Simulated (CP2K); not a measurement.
# InAg (Pm-3m) in CP2K: a series of runs

The runs below take InAg through single point, equation of state, with LDA.

Program: CP2K 2026.2. These are calculated values, not measurements. Logs are shortened: lines on timing, memory, paths and dates and some standing lists are left out, and cuts for length are marked.

## Step 1: Starting point

The structure is cubic, space group Pm-3m (No. 221). Conventional cell: a = 3.465 Å, b = 3.465 Å, c = 3.465 Å, α = 90.00°, β = 90.00°, γ = 90.00°. In (site symmetry m-3m) has 8 Ag at 3.00 Å as nearest neighbours. Ag (site symmetry m-3m) has 8 In at 3.00 Å as nearest neighbours.

The cell comes from a database or a generator and needn't be the stable form of this composition.

## Step 2: Single point, LDA, 20.80 Å³/atom

Contents of inag_eos.inp:

```
&GLOBAL
  PROJECT inag_eos
  RUN_TYPE ENERGY_FORCE
  PRINT_LEVEL LOW
&END GLOBAL
&FORCE_EVAL
  METHOD QS
  STRESS_TENSOR ANALYTICAL
  &DFT
    BASIS_SET_FILE_NAME BASIS_MOLOPT_UZH
    POTENTIAL_FILE_NAME GTH_POTENTIALS
    &MGRID
      CUTOFF 450
      REL_CUTOFF 60
      NGRIDS 5
    &END MGRID
    &QS
      METHOD GPW
      EPS_DEFAULT 1.0E-9
    &END QS
    &KPOINTS
      SCHEME MONKHORST-PACK 8 8 8
      GAMMA_CENTERED T
      SYMMETRY T
      SYMMETRY_BACKEND SPGLIB
    &END KPOINTS
    &SCF
      SCF_GUESS ATOMIC
      EPS_SCF 1.0E-6
      MAX_SCF 100
      ADDED_MOS 13
      CHOLESKY OFF
      EPS_EIGVAL 1.0E-7
      &DIAGONALIZATION ON
        ALGORITHM STANDARD
      &END DIAGONALIZATION
      &MIXING ON
        METHOD BROYDEN_MIXING
        ALPHA 0.4
        BETA 1.5
        NBUFFER 8
      &END MIXING
      &SMEAR ON
        METHOD FERMI_DIRAC
        ELECTRONIC_TEMPERATURE [K] 116.045
      &END SMEAR
    &END SCF
    &XC
      &XC_FUNCTIONAL
        &LDA_X
        &END LDA_X
        &LDA_C_PW
        &END LDA_C_PW
      &END XC_FUNCTIONAL
    &END XC
    &PRINT
      &KPOINTS ON
      &END KPOINTS
      &MULLIKEN ON
      &END MULLIKEN
      &MO ON
        ENERGIES T
        OCCUPATION_NUMBERS T
        &EACH
          QS_SCF 0
        &END EACH
        ADD_LAST NUMERIC
      &END MO
    &END PRINT
  &END DFT
  &SUBSYS
    &CELL
      A 3.4647886600 0.0000000000 0.0000000000
      B 0.0000000000 3.4647886600 0.0000000000
      C 0.0000000000 0.0000000000 3.4647886600
      PERIODIC XYZ
    &END CELL
    &COORD
      In  1.7323943300 1.7323943300 1.7323943300
      Ag  0.0000000000 0.0000000000 0.0000000000
    &END COORD
    &KIND In
      BASIS_SET TZVP-MOLOPT-PBE-GTH-q13
      POTENTIAL GTH-PADE-q13
    &END KIND
    &KIND Ag
      BASIS_SET TZVP-MOLOPT-PBE-GTH-q11
      POTENTIAL GTH-PADE-q11
    &END KIND
    &PRINT
      &ATOMIC_COORDINATES ON
      &END ATOMIC_COORDINATES
      &CELL ON
      &END CELL
      &SYMMETRY ON
      &END SYMMETRY
    &END PRINT
  &END SUBSYS
  &PRINT
    &FORCES ON
    &END FORCES
    &STRESS_TENSOR ON
    &END STRESS_TENSOR
  &END PRINT
&END FORCE_EVAL
```

Potentials or basis: GTH_POTENTIALS In GTH-PADE-q13, Ag GTH-PADE-q11; TZVP-MOLOPT-PBE-GTH basis.

Command:

```
> OMP_NUM_THREADS=1 cp2k.psmp -i inag_eos.inp -o inag_eos.out
```

inag_eos.out:

```text

 CP2K| version string:                                       CP2K version 2026.2
 CP2K| Input file name                                              inag_eos.inp

 GLOBAL| Force Environment number                                              1
 GLOBAL| Basis set file name                                    BASIS_MOLOPT_UZH
 GLOBAL| Potential file name                                      GTH_POTENTIALS
 GLOBAL| MM Potential file name                                     MM_POTENTIAL
 GLOBAL| Coordinate file name                                      __STD_INPUT__
 GLOBAL| Method name                                                        CP2K
 GLOBAL| Project name                                                   inag_eos
 GLOBAL| Run type                                                   ENERGY_FORCE
 GLOBAL| FFT library                                                       FFTW3
[... 6 lines left out ...]
 GLOBAL| Total number of message passing processes                             1
 GLOBAL| Number of threads for this process                                    1
 GLOBAL| CPU model name                          AMD EPYC 9R45 96-Core Processor

 CELL| Volume [angstrom^3]:                                            41.593958
 CELL| Vector a [angstrom]:       3.465     0.000     0.000   |a| =     3.464789
 CELL| Vector b [angstrom]:       0.000     3.465     0.000   |b| =     3.464789
 CELL| Vector c [angstrom]:       0.000     0.000     3.465   |c| =     3.464789
 CELL| Angle (b,c), alpha [degree]:                                    90.000000
 CELL| Angle (a,c), beta  [degree]:                                    90.000000
 CELL| Angle (a,b), gamma [degree]:                                    90.000000
 CELL| Numerically orthorhombic:                                             YES
 CELL| Periodicity                                                           XYZ

 CELL_REF| Volume [angstrom^3]:                                        41.593958
 CELL_REF| Vector a [angstrom     3.465     0.000     0.000   |a| =     3.464789
 CELL_REF| Vector b [angstrom     0.000     3.465     0.000   |b| =     3.464789
 CELL_REF| Vector c [angstrom     0.000     0.000     3.465   |c| =     3.464789
 CELL_REF| Angle (b,c), alpha [degree]:                                90.000000
 CELL_REF| Angle (a,c), beta  [degree]:                                90.000000
 CELL_REF| Angle (a,b), gamma [degree]:                                90.000000
 CELL_REF| Numerically orthorhombic:                                         YES
 CELL_REF| Periodicity                                                       XYZ

[... 8 lines left out ...]
 TOTAL NUMBERS AND MAXIMUM NUMBERS

  Total number of            - Atomic kinds:                                   2
                             - Atoms:                                          2
                             - Shell sets:                                     2
                             - Shells:                                        20
                             - Primitive Cartesian functions:                 11
                             - Cartesian basis functions:                     80
                             - Spherical basis functions:                     68

  Maximum angular momentum of- Orbital basis functions:                        3
                             - Local part of the GTH pseudopotential:          0
                             - Non-local part of the GTH pseudopotential:      4

 MODULE QUICKSTEP: ATOMIC COORDINATES IN ANGSTROM

   Atom Kind Element         X             Y             Z       Z(eff)     Mass
      1    1 In   49      1.732394      1.732394      1.732394  13.0000 114.8180
      2    2 Ag   47      0.000000      0.000000      0.000000  11.0000 107.8682

 Crystal Symmetry Information
       International Symbol:                                               Pm-3m
       Point Group Symbol:                                                  m-3m
       Schoenflies Symbol:                                                  Oh^1
       Number of Symmetry Operations:                                         48

 SCF PARAMETERS         Density guess:                                    ATOMIC
                        --------------------------------------------------------
                        max_scf:                                             100
[... 7 lines left out ...]
                        --------------------------------------------------------
                        level_shift [a.u.]:                             0.000000
                        added MOs                                        13    0
                        --------------------------------------------------------
                        Mixing method:                            BROYDEN_MIXING
                                                charge density mixing in g-space
[... 36 lines left out ...]
 Number of molecular orbitals:                                                25

 Number of orbital functions:                                                 68
 Number of independent orbital functions:                                     68

 SCF WAVEFUNCTION OPTIMIZATION

  Step     Update method      Time    Convergence         Total energy    Change
  ------------------------------------------------------------------------------
     1 NoMix/Diag. 0.40E+00    4.0     0.49704667       -93.4610094841 -9.35E+01
     2 Broy./Diag. 0.40E+00    2.7     0.22857264       -95.1284108949 -1.67E+00
     3 Broy./Diag. 0.40E+00    3.0     0.11395206       -94.0392080472  1.09E+00
     4 Broy./Diag. 0.40E+00    3.3     0.02987273       -93.4234143268  6.16E-01
     5 Broy./Diag. 0.40E+00    3.3     0.01137913       -93.2893866904  1.34E-01
     6 Broy./Diag. 0.40E+00    3.0     0.00127314       -93.3599750775 -7.06E-02
     7 Broy./Diag. 0.40E+00    2.8     0.00165695       -93.3666807678 -6.71E-03
     8 Broy./Diag. 0.40E+00    3.3     0.00018921       -93.3602284552  6.45E-03
     9 Broy./Diag. 0.40E+00    3.1     0.00012270       -93.3612545723 -1.03E-03
    10 Broy./Diag. 0.40E+00    3.3     0.00002001       -93.3619339283 -6.79E-04
    11 Broy./Diag. 0.40E+00    2.9     0.00000838       -93.3620849361 -1.51E-04
    12 Broy./Diag. 0.40E+00    3.1     0.00000669       -93.3621380825 -5.31E-05
    13 Broy./Diag. 0.40E+00    3.1     0.00000031       -93.3621463988 -8.32E-06

  *** SCF run converged in    13 steps ***

  Electronic density on regular grids:        -23.9999999982        0.0000000018
  Core density on regular grids:               23.9999999728       -0.0000000272
  Total charge density on r-space grids:       -0.0000000253
  Total charge density g-space grids:          -0.0000000253

  Overlap energy of the core charge distribution:               0.00000000006483
  Self energy of the core charge distribution:               -149.83426113219627
  Core Hamiltonian energy:                                     47.92968923307794
  Hartree energy:                                              21.55954037013618
  Exchange-correlation energy:                                -13.01710230255940
  Electronic entropic energy:                                  -0.00001256739868
  Fermi energy:                                                 0.27927018749658

  Total energy:                                               -93.36214639884864
  Total energy (extrapolated to T->0):                        -93.36214011514930

 MO| EIGENVALUES AND OCCUPATION NUMBERS FOR K POINT 1
 MO|
 MO|  Index      Eigenvalue [a.u.]        Eigenvalue [eV]             Occupation
 MO|      1              -0.260906              -7.099622               2.000000
 MO|      2              -0.260349              -7.084469               2.000000
 MO|      3              -0.260349              -7.084469               2.000000
 MO|      4              -0.251904              -6.854645               2.000000
 MO|      5              -0.251904              -6.854645               2.000000
 MO|      6               0.049616               1.350116               2.000000
[... 17 lines left out ...]
 MO|     24               1.214402              33.045564               0.000000
 MO|     25               1.233828              33.574178               0.000000
 MO| Sum:                                                              22.271751
[... 393 lines left out ...]
 MO|      6               0.031990               0.870502               2.000000
[... 17 lines left out ...]
 MO|     24               1.093062              29.743735               0.000000
 MO|     25               1.120290              30.484632               0.000000
 MO| Sum:                                                              24.000471
 MO| E(Fermi):            0.279270 a.u.          7.599328 eV
 MO| Band gap:            0.110118 a.u.          2.996472 eV

 [... the levels of further k-points ...]

 !-----------------------------------------------------------------------------!
                     Mulliken Population Analysis

 #  Atom  Element  Kind  Atomic population                           Net charge
       1     In       1         13.071121                             -0.071121
       2     Ag       2         10.928879                              0.071121
 # Total charge                             24.000000                 -0.000000

 !-----------------------------------------------------------------------------!

 ENERGY| Total FORCE_EVAL ( QS ) energy [hartree]            -93.362146068839479

 FORCES| Atomic forces [hartree/bohr]
 FORCES|   Atom     x               y               z               |f|
 FORCES|      1 -2.84719370E-11 -2.80810439E-11 -2.83886083E-11   4.90419138E-11
 FORCES|      2  5.08447447E-10  5.08063375E-10  5.08371699E-10   8.80391382E-10
 FORCES| Sum     4.79975510E-10  4.79982332E-10  4.79983091E-10
 FORCES| Total atomic force                                       8.31350285E-10

 STRESS| Analytical stress tensor [bar]
 STRESS|                        x                   y                   z
 STRESS|      x       -5.32741832465E+04   4.23066887636E-04   3.47825185941E-04
 STRESS|      y        4.23066887636E-04  -5.32740178940E+04   4.97021196220E-04
 STRESS|      z        3.47825185941E-04   4.97021196220E-04  -5.32738974885E+04
 STRESS| 1/3 Trace                                            -5.32740328763E+04
 STRESS| Determinant                                          -1.51198235574E+14

 STRESS| Eigenvectors and eigenvalues of the analytical stress tensor [bar]
 STRESS|                        1                   2                   3
 STRESS| Eigenvalues  -5.32741832480E+04  -5.32740178949E+04  -5.32738974860E+04
 STRESS|      x           0.999995991538      0.002553513331      0.001223306241
 STRESS|      y          -0.002558548216      0.999988189845      0.004132069865
 STRESS|      z          -0.001212740498     -0.004135183190      0.999990714717
```

Wall time 52 s (1 thread of AMD EPYC 9R45 (Zen 5), shared host); peak memory 0.41 GiB.

Results:

| Quantity | Value |
| --- | --- |
| Free energy | -2540.5132 eV |
| Pressure | -5.3 GPa |
| Band gap on the k mesh | none (metal or under the smearing width) |
| Mulliken charges | In -0.07; Ag +0.07 e |

Caveat: Mulliken charges move with the basis; the basis of atomic orbitals isn't converged, which shifts pressures, moduli and gaps.

(Continued in part 2 of 2.)
